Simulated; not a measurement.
# Sn2TeS3: properties of a relaxed candidate

The task, for Sn2TeS3: see whether it has a gap, which orbitals make up the states near it and how charge is shared, tighten the relaxation and compute its phonons.

Program: an electronic-structure code. Level of theory: DFT PBE, scalar-relativistic, plane waves, PAW. These are calculated values, not measurements.

1 further run of the same task is left out (set aside as unsound or not needed). Runs told in other sessions of the task aren't counted.

**1. The structure to begin with**

It takes space group P-3m1 (No. 164, trigonal). Conventional cell: a = 4.324 Å, b = 4.324 Å, c = 8.968 Å, α = 90.00°, β = 90.00°, γ = 120.00°. Around Sn (site symmetry 3m) lie 6 S at 2.91 to 2.94 Å. Around Te (site symmetry -3m) lie 6 S at 2.88 Å. S (site symmetry -3m) has 6 Sn at 2.94 Å in its first shell of neighbours. S (site symmetry 3m) has 3 Te at 2.88 Å and 3 Sn at 2.91 Å in its first shell of neighbours.

Coordinates:

```xyz
6
Lattice="4.3245 0.0000 0.0000 -2.1622 3.7451 0.0000 0.0000 0.0000 8.9681" Properties=species:S:1:pos:R:3 pbc="T T T"
Sn    0.0000    2.4967    6.0399
Sn    2.1622    1.2484    2.9282
Te    0.0000    0.0000    0.0000
S     0.0000    0.0000    4.4841
S     0.0000    2.4967    1.4427
S     2.1622    1.2484    7.5254
```

The cell was relaxed beforehand at this level, from a database cell with other species swapped in; it is a trial structure. At a tolerance of 0.05 Å it has space group P-3m1 (No. 164); it has 24.21 Å³/atom, an uncorrected energy of -0.10 eV/atom over the elements.

**2. Bands, states and charges**

input.yaml reads:

```yaml
crystal:
  lattice:
    - [4.3244618983, 3.0e-09, 0.0]
    - [-2.1622309517, 3.7450938601, 0.0]
    - [0.0, 0.0, 8.9681028004]
  atoms:
    - { symbol: Sn, position: [0.3333333333, 0.6666666667, 0.673486097] }
    - { symbol: Sn, position: [0.6666666667, 0.3333333333, 0.326513903] }
    - { symbol: Te, position: [0.0, 0.0, 0.0] }
    - { symbol: S, position: [0.0, 0.0, 0.5] }
    - { symbol: S, position: [0.3333333333, 0.6666666667, 0.1608728265] }
    - { symbol: S, position: [0.6666666667, 0.3333333333, 0.8391271735] }
basis:
  ecutwfc: 420
kpoints:
  mp_grid: { grid: [12, 12, 4] }
  band_path:
    path:
      - [[0.0, 0.0, 0.0], [0.5, 0.0, 0.0], [0.33333333, 0.33333333, 0.0], [0.0, 0.0, 0.0], [0.0, 0.0, 0.5], [0.5, 0.0, 0.5], [0.33333333, 0.33333333, 0.5], [0.0, 0.0, 0.5]]
      - [[0.5, 0.0, 0.5], [0.5, 0.0, 0.0]]
      - [[0.33333333, 0.33333333, 0.5], [0.33333333, 0.33333333, 0.0]]
    npoints: 14
hamiltonian:
  xc: pbe
scf:
  occupations: { method: gaussian, width: 0.1 }
  n_extra_bands: 15
output:
  forces: true
  stress: true
  eigenvalues: true
  populations: true
  dos: { projected: true, de: 0.02, nscf_kmesh: { grid: [15, 15, 5] } }
  bader: true
  write_density: true
  write_potential: true
  elf: true
  volumetric_format: npy
```

Started as:

```
> dft run input.yaml --threads 1 --pin off --max-ram 2560MiB --backend cpu --events-out ev --progress --plain --runs-dir out
```

Standard output:

```text
Warning: RAYON_NUM_THREADS=1 ignored (pool sized by the plan → 1); use --threads N
scf.n_extra_bands = 15 over 31 filled bands (N_el = 62.0): the run solves 46 bands
Engine: dft, x86_64-unknown-linux-gnu
Pseudopotentials: kind: paw
Pseudopotential: Sn, paw, valence charge 14, recommended cutoff 420 eV (normal), Sn.paw
Pseudopotential: Te, paw, valence charge 16, recommended cutoff 420 eV (normal), Te.paw
Pseudopotential: S, paw, valence charge 6, recommended cutoff 420 eV (normal), S.paw
Functional definition: PBE
  parameter kappa = 0.804
  parameter beta = 0.06672455060314922
  exchange = pbe_x(kappa = kappa, mu = beta*pi^2/3)
  correlation = pbe_c(beta = beta)
Crystal: 6 atoms, lattice volume = 145.243 Å³
Basis set: ecut = 420 eV, 2855 PW (Γ), exchange–correlation on 60×60×120 points (8 copies of the dense FFT grid, shifted against one another)
Bands: 46, of which v1, the nominal top of the filled ones, is band 31 counted from 1 (30 counted from 0)
Symmetry: 12 space group operations
Space group: P-3m1 (ITA 164), of the structure as read, at distance tolerance 5.3e-5 Å
k-points: 69 of 576
Non-local potential: Sn, projectors of the file, l = 0: 2, l = 1: 2, l = 2: 2, l = 3: 2
Non-local potential: Te, projectors of the file, l = 0: 2, l = 1: 2, l = 2: 2, l = 3: 2
Non-local potential: S, projectors of the file, l = 0: 2, l = 1: 2, l = 2: 2
PAW form: soft (Blöchl's): semilocal exchange-correlation on the pseudo side does not see the compensation charge
PAW one-centre angular grid: Sn, 590 points (default); XC on 64 Gauss nodes
PAW one-centre angular grid: Te, 590 points (default); XC on 64 Gauss nodes
PAW one-centre angular grid: S, 110 points (default); XC on 64 Gauss nodes
Initial density: superposition of atomic densities (neutral atoms: chi_scale 0, normalization atom), corrected by the library's trained network
Initial wavefunctions: pseudopotential atomic-orbital guess
Functional: x = pbe(κ = 0.804, μ = 0.2195149727645171), c = pbe(β = 0.06672455060314922)
SCF iter   1: F=—  HF=-21735.167713 eV  |F-HF|=—  |Δ(HF+E_count)|=         —  Δρ=2.60e-3  dr2=2.02e-2  ethr=1.77e-3  ⟨swp⟩=8.4  Hψ=15827  notcnv=0  defer=161
preconditioner: auto → Kerker (q_TF=auto, 2.367 Å⁻¹)  [metal: Δε(μ)=0.020 eV  Ē_g=16.827 eV  σ=0.100 eV  W_gap=0.11  n_scr=36 (ndim 8)  ℏωp=22.2 eV  f_vac=0.000  D(μ)=3.11/eV (n_scr^D=22)]
SCF iter   2: F=—  HF=-21735.162765 eV  |F-HF|=—  |Δ(HF+E_count)|=   4.95e-3  Δρ=1.21e-3  dr2=4.65e-3  ethr=3.26e-5  ⟨swp⟩=2.0  Hψ=4479  notcnv=0  defer=193
SCF iter   3: F=—  HF=-21735.162140 eV  |F-HF|=—  |Δ(HF+E_count)|=   6.25e-4  Δρ=3.92e-4  dr2=3.00e-4  ethr=7.50e-6  ⟨swp⟩=2.5  Hψ=4247  notcnv=0  defer=193
SCF iter   4: F=—  HF=-21735.162107 eV  |F-HF|=—  |Δ(HF+E_count)|=   3.31e-5  Δρ=1.39e-4  dr2=7.30e-5  ethr=4.84e-7  ⟨swp⟩=2.4  Hψ=4548  notcnv=0  defer=193
SCF iter   5: F=—  HF=-21735.162003 eV  |F-HF|=—  |Δ(HF+E_count)|=   1.04e-4  Δρ=5.01e-5  dr2=7.89e-6  ethr=1.18e-7  ⟨swp⟩=1.2  Hψ=2827  notcnv=0  defer=193
SCF iter   6: F=—  HF=-21735.162004 eV  |F-HF|=—  |Δ(HF+E_count)|=   9.05e-7  Δρ=1.17e-5  dr2=4.19e-7  ethr=1.27e-8  ⟨swp⟩=2.1  Hψ=3837  notcnv=0  defer=193
SCF iter   7: F=-21735.162004 eV  HF=-21735.162004 eV  |F-HF|=7.34e-9  |Δ(HF+E_count)|=   1.36e-7  Δρ=4.31e-6  dr2=4.83e-8  ethr=1.61e-10  ⟨swp⟩=17.1  Hψ=24556  notcnv=0
SCF 1 converged in 7 iterations: F = -21735.162004 eV  dr2 = 4.83e-8
NSCF: frozen V_eff on 129 k-points
NSCF: frozen V_eff on 119 k-points
SCF converged after 7 iterations
Free energy (F): -21735.162004 eV
Harris-Foulkes:  -21735.162004 eV  (|F-HF|=7.34e-9)
Internal energy: -21735.146346 eV  (E = F + TS)
E sigma→0 (E₀):  -21735.154175 eV
Entropy (-TS):   -0.015658 eV (-2.610 meV/atom)
Fermi energy:    9.109576 eV
--- Per-component energies (eV) ---
  E_band       = -445.000141
  E_kinetic    = 865.633217
  E_local      = -3417.204247  (includes V_loc(G=0)·N_el)
  E_nonlocal   = -289.867958
  E_hartree    = 2023.307068
  E_xc         = -1180.290146
  E_vxc        = -557.067605  (∫ρ·V_xc dr)
  E_paw        = -14728.200185  (= ΣΔE_a)
  E_vpaw       = -1093.109307  (= ΣTr[D̂ρ^β])
  E_aug_tail   = -0.000182  (compensation charges beyond the density's cutoff)
  E_ewald      = -5008.523914
  E_smearing   = -0.015658  (= −TS)
  E_closure    = 0.000000  (closes the sum)
  Σ components = -21735.162004   (vs F -21735.162004, Δ=0.00e0)
--- Forces (eV/Å), atoms counted from 1 ---
  atom   1  Sn    -0.00000000    -0.00000000    -0.00146924
  atom   2  Sn     0.00000000     0.00000000     0.00146924
  atom   3  Te    -0.00000000    -0.00000000     0.00000000
  atom   4  S      0.00000000     0.00000000     0.00000000
  atom   5  S     -0.00000000     0.00000000    -0.00062914
  atom   6  S      0.00000000    -0.00000000     0.00062914
  max |Σ_I F_I| component: 2.08e-17 eV/Å
--- Stress (GPa, compression-positive) ---
        0.001822      -0.000000      -0.000000
       -0.000000       0.001822       0.000000
       -0.000000       0.000000      -0.012373
  P = ⅓ Tr σ = -0.0029 GPa (-0.029 kbar)
--- Band table (eV; the first three rows and the last of 69) ---
  k-point 0: bands = ["-28.8120", "-28.8120", "-28.7259", "-28.7259", "-28.7007", "-12.7138", "-12.7123", "-12.7104", "-12.7104", "-12.7069", "-12.7069", "-12.6972", "-12.6972", "-12.6928", "-12.6928", "-5.7425", "-4.3123", "-4.2262", "-0.8669", "2.0322", "3.3008", "5.2648", "5.2648", "5.7764", "5.7764", "6.2234", "6.2234", "6.6362", "7.2016", "7.2299", "8.3721", "8.3721", "8.9912", "9.3971", "10.3481", "10.3481", "12.6836", "13.2139", "13.2139", "13.9111", "13.9111", "15.5889", "15.7696", "16.6555", "16.8894", "16.8894"]
  k-point 1: bands = ["-28.8120", "-28.8120", "-28.7259", "-28.7259", "-28.7007", "-12.7138", "-12.7122", "-12.7104", "-12.7104", "-12.7069", "-12.7069", "-12.6972", "-12.6972", "-12.6928", "-12.6928", "-5.7160", "-4.5983", "-3.9295", "-0.9337", "2.0985", "3.2521", "5.2613", "5.2613", "5.7851", "5.7851", "6.2335", "6.2335", "6.6502", "7.0046", "7.4986", "8.2565", "8.2565", "8.5407", "10.0746", "10.6942", "10.6942", "12.3495", "12.6507", "12.6507", "14.1972", "14.1972", "15.0256", "15.7185", "15.8984", "15.8984", "16.7324"]
  k-point 2: bands = ["-28.8120", "-28.8120", "-28.7259", "-28.7259", "-28.7007", "-12.7139", "-12.7122", "-12.7104", "-12.7104", "-12.7069", "-12.7069", "-12.6972", "-12.6972", "-12.6928", "-12.6928", "-5.6861", "-4.7388", "-3.7797", "-1.0015", "2.1685", "3.1986", "5.2580", "5.2580", "5.7934", "5.7934", "6.2446", "6.2446", "6.6801", "6.8975", "7.7218", "8.1553", "8.1553", "8.2406", "10.7253", "11.2515", "11.2515", "11.8337", "11.9596", "11.9596", "14.6095", "14.6095", "14.9648", "15.0261", "15.1749", "15.1749", "17.4428"]
  k-point 68: bands = ["-28.8112", "-28.8112", "-28.7264", "-28.7264", "-28.6999", "-12.7260", "-12.7163", "-12.7163", "-12.7048", "-12.7048", "-12.7006", "-12.6954", "-12.6909", "-12.6909", "-12.6891", "-3.9766", "-3.9766", "-3.5985", "-2.7206", "1.2581", "1.2581", "3.6928", "4.0512", "4.0512", "4.7604", "4.7794", "4.7794", "7.2558", "7.9311", "7.9311", "9.5473", "9.7796", "9.7796", "11.6500", "12.0718", "12.0718", "12.9378", "12.9378", "13.0540", "15.4639", "15.4639", "15.9754", "16.0903", "16.1074", "16.1074", "19.9155"]
--- Löwdin populations: 6 sites ---
  site symbol       q [e]
     0     Sn     13.5956
     1     Sn     13.5956
     2     Te     15.5267
     3      S      6.3753
     4      S      6.3329
     5      S      6.3329
  spilling = 0.003888 (of n_electrons = 62.000000)
--- Bader charges: 6 sites ---
  site symbol  charge [e]  shift [e]
     0     Sn      0.9734     0.0000
     1     Sn      0.9734     0.0000
     2     Te      0.5392     0.0000
     3      S     -0.9655     0.0000
     4      S     -0.7603     0.0000
     5      S     -0.7603     0.0000
  estimated error of the sums over rays = 3.4e-4 e
```

Wall time 4.2 min (1 thread of Intel Xeon at 2.50GHz (Skylake/Cascade Lake), shared host); peak memory 0.81 GiB.

Per atom:

```tsv
atom	Löwdin electrons	Bader charge (e)	Bader volume (Å³)
Sn1	13.60	+0.97	22.8
Sn2	13.60	+0.97	22.8
Te3	15.53	+0.54	25.9
S4	6.38	-0.97	26.6
S5	6.33	-0.76	23.6
S6	6.33	-0.76	23.6
```

The Löwdin counts miss 0.24 of the 62 electrons, which the atomic orbitals do not span, so they are no charges.

From bands.tsv, the levels nearest the Fermi level at the path's corners, in eV from the Fermi level:

| point | band 28 | band 29 | band 30 | band 31 | band 32 | band 33 | band 34 | band 35 |
| --- | --- | --- | --- | --- | --- | --- | --- | --- |
| Γ | -2.47 | -1.91 | -1.88 | -0.74 | -0.74 | -0.12 | 0.29 | 1.24 |
| M | -3.47 | -2.13 | -2.12 | 0.53 | 0.63 | 1.48 | 1.97 | 2.40 |
| K | -2.95 | -2.32 | -2.32 | 0.75 | 1.34 | 1.34 | 2.16 | 2.53 |
| Γ | -2.47 | -1.91 | -1.88 | -0.74 | -0.74 | -0.12 | 0.29 | 1.24 |
| A | -2.43 | -2.21 | -1.39 | -0.95 | -0.95 | -0.87 | 1.62 | 2.14 |
| L | -2.66 | -2.25 | -0.92 | -0.01 | 0.04 | 1.02 | 2.52 | 2.96 |
| H | -1.85 | -1.18 | -1.18 | 0.44 | 0.67 | 0.67 | 2.54 | 2.96 |
| A | -2.43 | -2.21 | -1.39 | -0.95 | -0.95 | -0.87 | 1.62 | 2.14 |
| L | -2.66 | -2.25 | -0.92 | -0.01 | 0.04 | 1.02 | 2.52 | 2.96 |
| M | -3.47 | -2.13 | -2.12 | 0.53 | 0.63 | 1.48 | 1.97 | 2.40 |
| H | -1.85 | -1.18 | -1.18 | 0.44 | 0.67 | 0.67 | 2.54 | 2.96 |
| K | -2.95 | -2.32 | -2.32 | 0.75 | 1.34 | 1.34 | 2.16 | 2.53 |

Counts of states by energy window (eV from the Fermi level), total and by projection:

```
from  to  total  Sn 5s  Sn 5p  Te 5p  S 3p
  -8  -7   3.26   1.90   0.06   0.12  0.99
  -7  -6   0.83   0.38   0.05   0.05  0.26
  -6  -5   2.54   0.14   0.39   0.65  1.30
  -5  -4   3.58   0.12   0.53   0.74  2.08
  -4  -3   4.73   0.12   0.73   0.42  3.28
  -3  -2   4.20   0.22   0.39   0.27  3.13
  -2  -1   2.66   0.44   0.27   0.31  1.48
  -1   0   2.14   0.13   0.43   0.76  0.65
   0   1   2.95   0.11   0.66   1.14  0.81
   1   2   2.56   0.09   1.05   0.55  0.65
   2   3   3.71   0.03   2.15   0.27  0.80
   3   4   5.38   0.03   2.73   0.25  1.25
   4   5   2.71   0.01   1.08   0.09  0.61
   5   6   2.12   0.00   0.24   0.03  0.09
```

Below -8 eV lie 38 or so more states.

Density in a lattice plane of the grid's cell (edges 4.32 and 8.97 Å, at 0.000 of the third edge), which holds Te and S.

Ten even steps from '0' (0.03 e/Å³) to '9' (17.52 e/Å³):
```
420000000002
000000000000
000000000000
000000000000
000000000000
000000000000
000000000000
000000000000
000000000000
000000000000
000000000000
000000000000
000000000000
000000000000
000000000000
000000000000
000000000000
000000000000
420000000002
961000000016
```
Columns run along the first of these edges and rows up along the second, over one cell in 12 and 20 even steps from the bottom left corner. Atoms in the plane (fractional): Te at (0.00, 0.00), S at (0.00, 0.50).

ELF in the same plane.

Values, 12 rows by 6 columns:
```
0.42 0.52 0.25 0.31 0.25 0.52
0.52 0.25 0.30 0.58 0.30 0.25
0.03 0.05 0.22 0.37 0.22 0.05
0.40 0.17 0.21 0.29 0.21 0.17
0.85 0.79 0.24 0.22 0.24 0.79
0.01 0.82 0.39 0.08 0.39 0.82
0.85 0.79 0.24 0.22 0.24 0.79
0.40 0.17 0.21 0.29 0.21 0.17
0.03 0.05 0.22 0.37 0.22 0.05
0.52 0.25 0.30 0.58 0.30 0.25
0.42 0.52 0.25 0.31 0.25 0.52
0.41 0.37 0.32 0.05 0.32 0.37
```
Columns run along the first of these edges and rows up along the second, over one cell in 6 and 12 even steps from the bottom left corner. Atoms in the plane (fractional): Te at (0.00, 0.00), S at (0.00, 0.50).

Both are smooth fields of the valence electrons: close to the nuclei they are not physical.

Outside the cores ELF peaks at 0.88 in the shell around S, 0.9 Å from S; 0.64 beside Te, off the lines to its neighbours, 1.2 Å from Te.

(Part 1 of 3 ends here.)
